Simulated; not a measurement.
**TePb: single points about a listed cell**

Aim: see how energy, forces, stress and gap of TePb answer to moves of single atoms, random distortions, further strains and shifts, distortions that keep the symmetry, other functionals. Nothing is relaxed unless a step says so.

Method: DFT PBEsol, scalar-relativistic, plane waves, PAW.

1 further run of the same task is left out (set aside as unsound or not needed).

## 1. The system as given

Symmetry: Fm-3m, No. 225, cubic system. Conventional cell: a = 6.454 Å, b = 6.454 Å, c = 6.454 Å, α = 90.00°, β = 90.00°, γ = 90.00°. Te (site symmetry m-3m) has 6 Pb at 3.23 Å as nearest neighbours. Around Pb (site symmetry m-3m) lie 6 Te at 3.23 Å.

As a file:

```
Te Pb
1.0
     0.00000    3.22700    3.22700
     3.22700    0.00000    3.22700
     3.22700    3.22700    0.00000
Te Pb
1 1
Direct
  0.50000 0.50000 0.50000
  0.00000 0.00000 0.00000
```

The structure comes from the Crystallography Open Database.

## 2. One atom moved

Against the listed cell: atom 1 (Te) moved by 0.09 Å.

The input, input.yaml:

```yaml
crystal:
  lattice:
    - [0.0, 3.227, 3.227]
    - [3.227, 0.0, 3.227]
    - [3.227, 3.227, 0.0]
  atoms:
    - { symbol: Te, position: [0.479048652, 0.5057576697, 0.497843198] }
    - { symbol: Pb, position: [0.0, 0.0, 0.0] }
basis:
  ecutwfc: 420
kpoints:
  mp_grid: { grid: [8, 8, 8] }
hamiltonian:
  xc: pbesol
scf:
  occupations: { method: gaussian, width: 0.02 }
output:
  forces: true
  stress: true
  eigenvalues: true
  populations: true
```

The program printed, cut to the lines that bear on the results:

```text
Warning: RAYON_NUM_THREADS=1 ignored (pool sized by the plan → 1); use --threads N
[...]
Pseudopotentials: kind: paw
Pseudopotential: Te, paw, valence charge 16, recommended cutoff 420 eV (normal), Te.paw
Pseudopotential: Pb, paw, valence charge 14, recommended cutoff 420 eV (normal), Pb.paw
Functional definition: PBEsol
[...]
Crystal: 2 atoms, lattice volume = 67.209 Å³
Basis set: ecut = 420 eV, 1363 PW (Γ), exchange–correlation on 64×64×64 points (8 copies of the dense FFT grid, shifted against one another)
Bands: 19, of which v1, the nominal top of the filled ones, is band 15 counted from 1 (14 counted from 0)
Symmetry: 1 space group operations
Space group: P1 (ITA 1), of the structure as read, at distance tolerance 4.1e-5 Å
k-points: 260 of 512 (time reversal used)
[...]
SCF iter   1: F=—  HF=-18657.191279 eV  |F-HF|=—  |Δ(HF+E_count)|=         —  Δρ=2.16e-3  dr2=5.29e-3  ethr=1.77e-3  ⟨swp⟩=7.0  Hψ=26393  notcnv=0
[...]
SCF iter   6: F=-18657.187505 eV  HF=-18657.187505 eV  |F-HF|=1.46e-11  |Δ(HF+E_count)|=   1.70e-7  Δρ=3.85e-6  dr2=9.23e-9  ethr=3.33e-10  ⟨swp⟩=6.3  Hψ=24387  notcnv=0
[...]
SCF converged after 6 iterations
Free energy (F): -18657.187505 eV
[...]
E sigma→0 (E₀):  -18657.187505 eV
Fermi energy:    8.928893 eV
[...]
--- Forces (eV/Å), atoms counted from 1 ---
  atom   1  Te    -0.00594806     0.04105647     0.02591042
  atom   2  Pb     0.00594577    -0.04104346    -0.02590125
[...]
--- Stress (GPa, compression-positive) ---
       -0.228382      -0.007254      -0.004787
       -0.007254      -0.025682       0.030538
       -0.004787       0.030538      -0.143757
  P = ⅓ Tr σ = -0.1326 GPa (-1.326 kbar)
--- Band table (eV; the first three rows and the last of 260) ---
  k-point 0: bands = ["-27.5328", "-27.5318", "-27.5266", "-27.5266", "-27.5255", "-8.0517", "-8.0516", "-8.0407", "-8.0401", "-8.0399", "-3.4834", "2.9968", "7.2286", "7.2458", "7.2504", "12.6073", "12.6187", "12.6639", "14.3650"]
[...]
--- Löwdin populations: 2 sites ---
  site symbol       q [e]
     0     Te     16.1465
     1     Pb     13.7970
  spilling = 0.001883 (of n_electrons = 30.000000)
```

Wall time 34 s (1 thread of an Arm CPU, shared host); peak memory 0.58 GiB.

By site:

| atom | Löwdin electrons |
| --- | --- |
| Te1 | 16.15 |
| Pb2 | 13.80 |

## 3. A distortion that keeps the symmetry

Against the listed cell: strain xx, yy, zz, yz, xz, xy = +0.1, +0.1, +0.1, +0.0, +0.0, +0.0 %.

The input, input.yaml:

```yaml
crystal:
  lattice:
    - [0.0, 3.22877485, 3.22877485]
    - [3.22877485, 0.0, 3.22877485]
    - [3.22877485, 3.22877485, 0.0]
  atoms:
    - { symbol: Te, position: [0.5, 0.5, 0.5] }
    - { symbol: Pb, position: [0.0, 0.0, 0.0] }
basis:
  ecutwfc: 420
kpoints:
  mp_grid: { grid: [8, 8, 8] }
hamiltonian:
  xc: pbesol
scf:
  occupations: { method: gaussian, width: 0.02 }
output:
  forces: true
  stress: true
  eigenvalues: true
```

The program printed, cut to the lines that bear on the results:

```text
Warning: RAYON_NUM_THREADS=1 ignored (pool sized by the plan → 1); use --threads N
[...]
[... 4 set-up lines as earlier in the session ...]
[...]
Crystal: 2 atoms, lattice volume = 67.320 Å³
Basis set: ecut = 420 eV, 1363 PW (Γ), exchange–correlation on 64×64×64 points (8 copies of the dense FFT grid, shifted against one another)
Bands: 19, of which v1, the nominal top of the filled ones, is band 15 counted from 1 (14 counted from 0)
Symmetry: 48 space group operations
Space group: Fm-3m (ITA 225), of the structure as read, at distance tolerance 4.1e-5 Å
k-points: 29 of 512
[...]
SCF iter   1: F=—  HF=-18657.193023 eV  |F-HF|=—  |Δ(HF+E_count)|=         —  Δρ=2.11e-3  dr2=5.00e-3  ethr=1.77e-3  ⟨swp⟩=6.8  Hψ=2901  notcnv=0
[...]
SCF iter   6: F=-18657.189314 eV  HF=-18657.189314 eV  |F-HF|=1.77e-9  |Δ(HF+E_count)|=   1.84e-7  Δρ=3.40e-6  dr2=5.97e-9  ethr=3.33e-10  ⟨swp⟩=6.2  Hψ=2688  notcnv=0
[...]
SCF converged after 6 iterations
Free energy (F): -18657.189314 eV
[...]
E sigma→0 (E₀):  -18657.189314 eV
Fermi energy:    8.898487 eV
[...]
--- Forces (eV/Å), atoms counted from 1 ---
  atom   1  Te     0.00000000    -0.00000000     0.00000000
  atom   2  Pb    -0.00000000     0.00000000    -0.00000000
[...]
--- Stress (GPa, compression-positive) ---
       -0.298805      -0.000000       0.000000
        0.000000      -0.298805      -0.000000
       -0.000000      -0.000000      -0.298805
  P = ⅓ Tr σ = -0.2988 GPa (-2.988 kbar)
--- Band table (eV; the first three rows and the last of 29) ---
  k-point 0: bands = ["-27.5468", "-27.5468", "-27.5409", "-27.5409", "-27.5409", "-8.0806", "-8.0806", "-8.0699", "-8.0699", "-8.0699", "-3.4877", "2.9593", "7.2227", "7.2227", "7.2227", "12.6265", "12.6265", "12.6265", "14.3422"]
[...]
```

It took 2.1 s on 1 thread of an Arm CPU, shared host; peak memory 0.34 GiB.

## 4. A change within the space group

Against the listed cell: strain xx, yy, zz, yz, xz, xy = -1.5, -1.5, -1.5, +0.0, +0.0, +0.0 %.

Changes to input.yaml since step 3:

```diff
@@ -2,5 +2,5 @@
   lattice:
-    - [0.0, 3.22877485, 3.22877485]
-    - [3.22877485, 0.0, 3.22877485]
-    - [3.22877485, 3.22877485, 0.0]
+    - [0.0, 3.17707831, 3.17707831]
+    - [3.17707831, 0.0, 3.17707831]
+    - [3.17707831, 3.17707831, 0.0]
   atoms:
```

The program printed, cut to the lines that bear on the results:

```text
Warning: RAYON_NUM_THREADS=1 ignored (pool sized by the plan → 1); use --threads N
[...]
[... 4 set-up lines as earlier in the session ...]
[...]
Crystal: 2 atoms, lattice volume = 64.138 Å³
Basis set: ecut = 420 eV, 1243 PW (Γ), exchange–correlation on 64×64×64 points (8 copies of the dense FFT grid, shifted against one another)
Bands: 19, of which v1, the nominal top of the filled ones, is band 15 counted from 1 (14 counted from 0)
[... 1 set-up line as earlier in the session ...]
Space group: Fm-3m (ITA 225), of the structure as read, at distance tolerance 4.0e-5 Å
k-points: 29 of 512
[...]
SCF iter   1: F=—  HF=-18657.176383 eV  |F-HF|=—  |Δ(HF+E_count)|=         —  Δρ=2.12e-3  dr2=4.24e-3  ethr=1.77e-3  ⟨swp⟩=6.9  Hψ=2944  notcnv=0
[...]
SCF iter   6: F=-18657.172864 eV  HF=-18657.172864 eV  |F-HF|=3.54e-9  |Δ(HF+E_count)|=   9.13e-8  Δρ=2.64e-6  dr2=4.14e-9  ethr=3.33e-10  ⟨swp⟩=6.0  Hψ=2569  notcnv=0
[...]
SCF converged after 6 iterations
Free energy (F): -18657.172864 eV
[...]
E sigma→0 (E₀):  -18657.172864 eV
Fermi energy:    9.652401 eV
[...]
--- Forces (eV/Å), atoms counted from 1 ---
  atom   1  Te     0.00000000    -0.00000000    -0.00000000
  atom   2  Pb    -0.00000000     0.00000000     0.00000000
[...]
--- Stress (GPa, compression-positive) ---
        2.057421       0.000000      -0.000000
       -0.000000       2.057421       0.000000
        0.000000      -0.000000       2.057421
  P = ⅓ Tr σ = 2.0574 GPa (20.574 kbar)
--- Band table (eV; the first three rows and the last of 29) ---
  k-point 0: bands = ["-26.9392", "-26.9392", "-26.9320", "-26.9320", "-26.9320", "-7.3769", "-7.3769", "-7.3624", "-7.3624", "-7.3624", "-3.1120", "3.8793", "7.8258", "7.8258", "7.8258", "13.4698", "13.4698", "13.4698", "15.0244"]
[...]
```

Run time: 2 s. Hardware: 1 thread of an Arm CPU, shared host; peak memory 0.34 GiB.

## 5. A distortion of lower symmetry

Against the listed cell: strain xx, yy, zz, yz, xz, xy = -1.2, -7.2, -1.2, +0.0, +0.0, +0.0 %; atoms moved by 0.10 Å root mean square, at most 0.10 Å.

The input, input.yaml:

```yaml
crystal:
  lattice:
    - [0.0, 2.99372017, 3.18734017]
    - [3.18734017, 0.0, 3.18734017]
    - [3.18734017, 2.99372017, 0.0]
  atoms:
    - { symbol: Te, position: [0.4845057329, 0.5154942671, 0.4845057329] }
    - { symbol: Pb, position: [0.0154942671, -0.0154942671, 0.0154942671] }
basis:
  ecutwfc: 420
kpoints:
  mp_grid: { grid: [8, 8, 8] }
hamiltonian:
  xc: pbesol
scf:
  occupations: { method: gaussian, width: 0.02 }
output:
  forces: true
  stress: true
  eigenvalues: true
```

The program printed, cut to the lines that bear on the results:

```text
Warning: RAYON_NUM_THREADS=1 ignored (pool sized by the plan → 1); use --threads N
[...]
[... 4 set-up lines as earlier in the session ...]
[...]
Crystal: 2 atoms, lattice volume = 60.827 Å³
Basis set: ecut = 420 eV, 1195 PW (Γ), exchange–correlation on 60×64×60 points (8 copies of the dense FFT grid, shifted against one another)
Bands: 19, of which v1, the nominal top of the filled ones, is band 15 counted from 1 (14 counted from 0)
Symmetry: 8 space group operations
Space group: I4mm (ITA 107), of the structure as read, at distance tolerance 3.9e-5 Å
k-points: 59 of 512 (time reversal used)
[...]
SCF iter   1: F=—  HF=-18656.934379 eV  |F-HF|=—  |Δ(HF+E_count)|=         —  Δρ=2.18e-3  dr2=4.03e-3  ethr=1.77e-3  ⟨swp⟩=6.8  Hψ=6077  notcnv=0
[...]
SCF iter   6: F=-18656.930783 eV  HF=-18656.930783 eV  |F-HF|=2.39e-9  |Δ(HF+E_count)|=   6.34e-8  Δρ=3.71e-6  dr2=7.77e-9  ethr=3.33e-10  ⟨swp⟩=6.7  Hψ=5650  notcnv=0
[...]
SCF converged after 6 iterations
Free energy (F): -18656.930783 eV
[...]
E sigma→0 (E₀):  -18656.930783 eV
Fermi energy:    10.536623 eV
[...]
--- Forces (eV/Å), atoms counted from 1 ---
  atom   1  Te     0.00000000     0.86654925     0.00000000
  atom   2  Pb    -0.00000000    -0.86657295     0.00000000
[...]
--- Stress (GPa, compression-positive) ---
        1.833783       0.000000       0.000000
        0.000000      16.682380       0.000000
        0.000000       0.000000       1.833783
  P = ⅓ Tr σ = 6.7833 GPa (67.833 kbar)
--- Band table (eV; the first three rows and the last of 59) ---
  k-point 0: bands = ["-26.2928", "-26.2737", "-26.2737", "-26.2663", "-26.2597", "-6.6018", "-6.5759", "-6.5564", "-6.5564", "-6.5543", "-2.7585", "5.0087", "8.0048", "8.7690", "8.7690", "13.7054", "13.7054", "15.6605", "15.8878"]
[...]
```

Wall time 6 s (1 thread of an Arm CPU, shared host); peak memory 0.37 GiB.

Sizes of the forces (eV/Å): Te1 0.87, Pb2 0.87.

## 6. One atom moved

What differs from the listed cell: atom 2 (Pb) moved by 0.22 Å.

The input, input.yaml:

```yaml
crystal:
  lattice:
    - [0.0, 3.227, 3.227]
    - [3.227, 0.0, 3.227]
    - [3.227, 3.227, 0.0]
  atoms:
    - { symbol: Te, position: [0.5, 0.5, 0.5] }
    - { symbol: Pb, position: [-0.0177285404, 0.0115525256, -0.0437867989] }
basis:
  ecutwfc: 420
kpoints:
  mp_grid: { grid: [8, 8, 8] }
hamiltonian:
  xc: pbesol
scf:
  occupations: { method: gaussian, width: 0.02 }
output:
  forces: true
  stress: true
  eigenvalues: true
```

The program printed, cut to the lines that bear on the results:

```text
Warning: RAYON_NUM_THREADS=1 ignored (pool sized by the plan → 1); use --threads N
[...]
[... 4 set-up lines as earlier in the session ...]
[...]
Crystal: 2 atoms, lattice volume = 67.209 Å³
Basis set: ecut = 420 eV, 1363 PW (Γ), exchange–correlation on 64×64×64 points (8 copies of the dense FFT grid, shifted against one another)
Bands: 19, of which v1, the nominal top of the filled ones, is band 15 counted from 1 (14 counted from 0)
[... 2 set-up lines as earlier in the session ...]
k-points: 260 of 512 (time reversal used)
[...]
SCF iter   1: F=—  HF=-18657.174413 eV  |F-HF|=—  |Δ(HF+E_count)|=         —  Δρ=2.34e-3  dr2=6.67e-3  ethr=1.77e-3  ⟨swp⟩=7.0  Hψ=26542  notcnv=0
[...]
SCF iter   6: F=-18657.170166 eV  HF=-18657.170166 eV  |F-HF|=8.04e-10  |Δ(HF+E_count)|=   3.89e-8  Δρ=3.25e-6  dr2=6.34e-9  ethr=3.33e-10  ⟨swp⟩=6.5  Hψ=25271  notcnv=0
[...]
SCF converged after 6 iterations
Free energy (F): -18657.170166 eV
[...]
E sigma→0 (E₀):  -18657.170166 eV
Fermi energy:    8.947532 eV
[...]
--- Forces (eV/Å), atoms counted from 1 ---
  atom   1  Te    -0.09323334    -0.22017757    -0.01617243
  atom   2  Pb     0.09322494     0.22016654     0.01617075
[...]
--- Stress (GPa, compression-positive) ---
        0.142944       0.122485       0.013102
        0.122485       1.243459       0.023765
        0.013102       0.023765      -0.249978
  P = ⅓ Tr σ = 0.3788 GPa (3.788 kbar)
--- Band table (eV; the first three rows and the last of 260) ---
  k-point 0: bands = ["-27.5621", "-27.5569", "-27.5537", "-27.5509", "-27.5471", "-8.0306", "-8.0287", "-8.0174", "-8.0140", "-8.0132", "-3.5262", "3.0322", "7.1556", "7.2687", "7.2865", "12.3968", "12.4338", "12.7217", "14.3647"]
[...]
```

Run time: 27 s. Hardware: 1 thread of an Arm CPU, shared host; peak memory 0.59 GiB.

Sizes of the forces (eV/Å): Te1 0.24, Pb2 0.24.

## 7. A distortion of lower symmetry

Against the listed cell: strain xx, yy, zz, yz, xz, xy = +1.2, +1.2, +0.0, +0.2, -0.2, -1.0 %; atoms moved by 0.25 Å root mean square, at most 0.25 Å.

The input, input.yaml:

```yaml
crystal:
  lattice:
    - [-0.03804633, 3.27049996, 3.23155007]
    - [3.2589473, -0.02649367, 3.21999741]
    - [3.23245363, 3.23245363, 0.0]
  atoms:
    - { symbol: Te, position: [0.5270777855, 0.548848644, 0.4620367852] }
    - { symbol: Pb, position: [-0.0270777855, -0.048848644, 0.0379632148] }
basis:
  ecutwfc: 420
kpoints:
  mp_grid: { grid: [8, 8, 8] }
hamiltonian:
  xc: pbesol
scf:
  occupations: { method: gaussian, width: 0.02 }
output:
  forces: true
  stress: true
  eigenvalues: true
  populations: true
```

The program printed, cut to the lines that bear on the results:

```text
Warning: RAYON_NUM_THREADS=1 ignored (pool sized by the plan → 1); use --threads N
[...]
[... 4 set-up lines as earlier in the session ...]
[...]
Crystal: 2 atoms, lattice volume = 68.756 Å³
Basis set: ecut = 420 eV, 1371 PW (Γ), exchange–correlation on 64×64×64 points (8 copies of the dense FFT grid, shifted against one another)
Bands: 19, of which v1, the nominal top of the filled ones, is band 15 counted from 1 (14 counted from 0)
Symmetry: 2 space group operations
Space group: Cm (ITA 8), of the structure as read, at distance tolerance 4.1e-5 Å
k-points: 150 of 512 (time reversal used)
[...]
SCF converged after 6 iterations
Free energy (F): -18656.930279 eV
[...]
E sigma→0 (E₀):  -18656.930279 eV
Fermi energy:    8.747645 eV
[...]
--- Forces (eV/Å), atoms counted from 1 ---
  atom   1  Te    -0.07123835     0.07123835    -1.66958858
  atom   2  Pb     0.07122580    -0.07122580     1.66962064
[...]
--- Stress (GPa, compression-positive) ---
       -1.332276       0.237754      -0.042626
        0.237754      -1.332276       0.042626
       -0.042627       0.042627       9.612570
  P = ⅓ Tr σ = 2.3160 GPa (23.160 kbar)
--- Band table (eV; the first three rows and the last of 150) ---
  k-point 0: bands = ["-27.9533", "-27.9295", "-27.9279", "-27.9023", "-27.8989", "-8.3676", "-8.3133", "-8.3063", "-8.2973", "-8.2971", "-3.9118", "2.7591", "6.5154", "7.1172", "7.2190", "11.2659", "11.3340", "12.9013", "14.0992"]
[...]
--- Löwdin populations: 2 sites ---
  site symbol       q [e]
     0     Te     16.0922
     1     Pb     13.8438
  spilling = 0.002132 (of n_electrons = 30.000000)
```

Wall time 22 s (1 thread of an Arm CPU, shared host); peak memory 0.47 GiB.

By site:

| atom | Löwdin electrons |
| --- | --- |
| Te1 | 16.09 |
| Pb2 | 13.84 |

## 8. Another functional, on a distorted cell: PBE

What differs from the listed cell: strain xx, yy, zz, yz, xz, xy = +2.7, +2.7, +2.7, +0.0, +0.0, +0.0 %.

The input, input.yaml:

```yaml
crystal:
  lattice:
    - [0.0, 3.31571023, 3.31571023]
    - [3.31571023, 0.0, 3.31571023]
    - [3.31571023, 3.31571023, 0.0]
  atoms:
    - { symbol: Te, position: [0.5, 0.5, 0.5] }
    - { symbol: Pb, position: [0.0, 0.0, 0.0] }
basis:
  ecutwfc: 420
kpoints:
  mp_grid: { grid: [8, 8, 8] }
hamiltonian:
  xc: pbe
scf:
  occupations: { method: gaussian, width: 0.02 }
output:
  forces: true
  stress: true
  eigenvalues: true
```

The program printed, cut to the lines that bear on the results:

```text
Warning: RAYON_NUM_THREADS=1 ignored (pool sized by the plan → 1); use --threads N
[...]
[... 3 set-up lines as earlier in the session ...]
Functional definition: PBE
[...]
Crystal: 2 atoms, lattice volume = 72.905 Å³
Basis set: ecut = 420 eV, 1411 PW (Γ), exchange–correlation on 64×64×64 points (8 copies of the dense FFT grid, shifted against one another)
Bands: 19, of which v1, the nominal top of the filled ones, is band 15 counted from 1 (14 counted from 0)
[... 1 set-up line as earlier in the session ...]
Space group: Fm-3m (ITA 225), of the structure as read, at distance tolerance 4.2e-5 Å
k-points: 29 of 512
[...]
SCF iter   1: F=—  HF=-18887.181128 eV  |F-HF|=—  |Δ(HF+E_count)|=         —  Δρ=5.06e-4  dr2=2.31e-4  ethr=1.77e-3  ⟨swp⟩=6.9  Hψ=2887  notcnv=0
[...]
SCF iter   6: F=-18887.179496 eV  HF=-18887.179496 eV  |F-HF|=5.34e-8  |Δ(HF+E_count)|=   6.99e-8  Δρ=7.62e-6  dr2=4.49e-8  ethr=3.33e-10  ⟨swp⟩=4.4  Hψ=2707  notcnv=0
[...]
SCF converged after 6 iterations
Free energy (F): -18887.179496 eV
[...]
E sigma→0 (E₀):  -18887.179496 eV
Fermi energy:    7.942856 eV
[...]
--- Forces (eV/Å), atoms counted from 1 ---
  atom   1  Te     0.00000000    -0.00000000    -0.00000000
  atom   2  Pb    -0.00000000    -0.00000000    -0.00000000
[...]
--- Stress (GPa, compression-positive) ---
       -1.018232       0.000000       0.000000
        0.000000      -1.018232       0.000000
        0.000000      -0.000000      -1.018232
  P = ⅓ Tr σ = -1.0182 GPa (-10.182 kbar)
--- Band table (eV; the first three rows and the last of 29) ---
  k-point 0: bands = ["-28.3710", "-28.3710", "-28.3672", "-28.3672", "-28.3672", "-9.1134", "-9.1134", "-9.1101", "-9.1101", "-9.1101", "-3.8984", "1.7326", "6.4454", "6.4454", "6.4454", "11.4916", "11.4916", "11.4916", "13.4972"]
[...]
```

Run time: 2.4 s. Hardware: 1 thread of an Arm CPU, shared host; peak memory 0.34 GiB.

## 9. A random distortion, cell strained

What differs from the listed cell: strain xx, yy, zz, yz, xz, xy = +1.6, +1.8, +1.6, +1.0, +0.1, -0.8 %; atoms moved by 0.06 Å root mean square, at most 0.06 Å.

The input, input.yaml:

```yaml
crystal:
  lattice:
    - [-0.02184679, 3.3176787, 3.31103108]
    - [3.28134268, 0.00719621, 3.28198808]
    - [3.25304189, 3.26033491, 0.035497]
  atoms:
    - { symbol: Te, position: [0.5090966842, 0.508572978, 0.4952510071] }
    - { symbol: Pb, position: [-0.0090966842, -0.008572978, 0.0047489929] }
basis:
  ecutwfc: 420
kpoints:
  mp_grid: { grid: [8, 8, 8] }
hamiltonian:
  xc: pbesol
scf:
  occupations: { method: gaussian, width: 0.02 }
output:
  forces: true
  stress: true
  eigenvalues: true
```

The program printed, cut to the lines that bear on the results:

```text
Warning: RAYON_NUM_THREADS=1 ignored (pool sized by the plan → 1); use --threads N
[...]
[... 4 set-up lines as earlier in the session ...]
[...]
Crystal: 2 atoms, lattice volume = 70.613 Å³
Basis set: ecut = 420 eV, 1391 PW (Γ), exchange–correlation on 64×64×64 points (8 copies of the dense FFT grid, shifted against one another)
Bands: 19, of which v1, the nominal top of the filled ones, is band 15 counted from 1 (14 counted from 0)
[... 2 set-up lines as earlier in the session ...]
k-points: 260 of 512 (time reversal used)
[...]
SCF iter   1: F=—  HF=-18657.164689 eV  |F-HF|=—  |Δ(HF+E_count)|=         —  Δρ=2.19e-3  dr2=6.31e-3  ethr=1.77e-3  ⟨swp⟩=6.9  Hψ=26217  notcnv=0
[...]
SCF iter   6: F=-18657.160747 eV  HF=-18657.160747 eV  |F-HF|=3.97e-10  |Δ(HF+E_count)|=   2.00e-8  Δρ=2.60e-6  dr2=4.15e-9  ethr=3.33e-10  ⟨swp⟩=6.2  Hψ=24819  notcnv=0
[...]
SCF converged after 6 iterations
Free energy (F): -18657.160747 eV
[...]
E sigma→0 (E₀):  -18657.160747 eV
Fermi energy:    8.182306 eV
[...]
--- Forces (eV/Å), atoms counted from 1 ---
  atom   1  Te    -0.00408131     0.00684443    -0.01900165
  atom   2  Pb     0.00407750    -0.00685085     0.01898411
[...]
--- Stress (GPa, compression-positive) ---
       -2.071080       0.230829       0.006398
        0.230829      -2.263157      -0.247803
        0.006398      -0.247803      -1.699688
  P = ⅓ Tr σ = -2.0113 GPa (-20.113 kbar)
--- Band table (eV; the first three rows and the last of 260) ---
  k-point 0: bands = ["-28.1291", "-28.1263", "-28.1245", "-28.1212", "-28.1197", "-8.7437", "-8.7428", "-8.7356", "-8.7339", "-8.7328", "-3.8597", "2.1083", "6.5613", "6.6457", "6.7604", "11.7271", "11.7820", "11.8623", "13.6170"]
[...]
```

Wall time 32 s (1 thread of an Arm CPU, shared host); peak memory 0.61 GiB.

## 10. Summary of results

| step | case | energy (meV/atom) | pressure (GPa) | largest force (eV/Å) | gap on the mesh (eV) |
| --- | --- | --- | --- | --- | --- |
| 2 | one atom moved | +0.0 | -0.1 | 0.05 | 0.67 |
| 3 | a distortion that keeps the symmetry | -0.9 | -0.3 | 0.00 | 0.66 |
| 4 | a change within the space group | +7.3 | 2.1 | 0.00 | 0.55 |
| 5 | a distortion of lower symmetry | +128.4 | 6.8 | 0.87 | 0.56 |
| 6 | one atom moved | +8.7 | 0.4 | 0.24 | 0.74 |
| 7 | a distortion of lower symmetry | +128.6 | 2.3 | 1.67 | 1.07 |
| 8 | another functional, on a distorted cell: PBE | n/a | -1.0 | 0.00 | 0.88 |
| 9 | a random distortion, cell strained | +13.4 | -2.0 | 0.02 | 0.66 |

Energies are counted from step 2, with the smearing taken to zero. Other atoms or functionals have another zero of energy (n/a). 

In words: Among the distorted cells of the listed formula and level the largest force, 1.67 eV/Å, comes in step 7, shared by 2 atoms. Among the distorted cells of the listed formula and level the gap runs from 0.55 eV to 1.07 eV. These runs have no spin-orbit coupling; with Pb, Te it would split and shift bands.

These are semilocal Kohn-Sham gaps, which aren't the measured quantity. Such gaps usually fall short of the measured ones; spin-orbit coupling, left out here, narrows gaps with Pb, Te, so the two errors partly cancel.
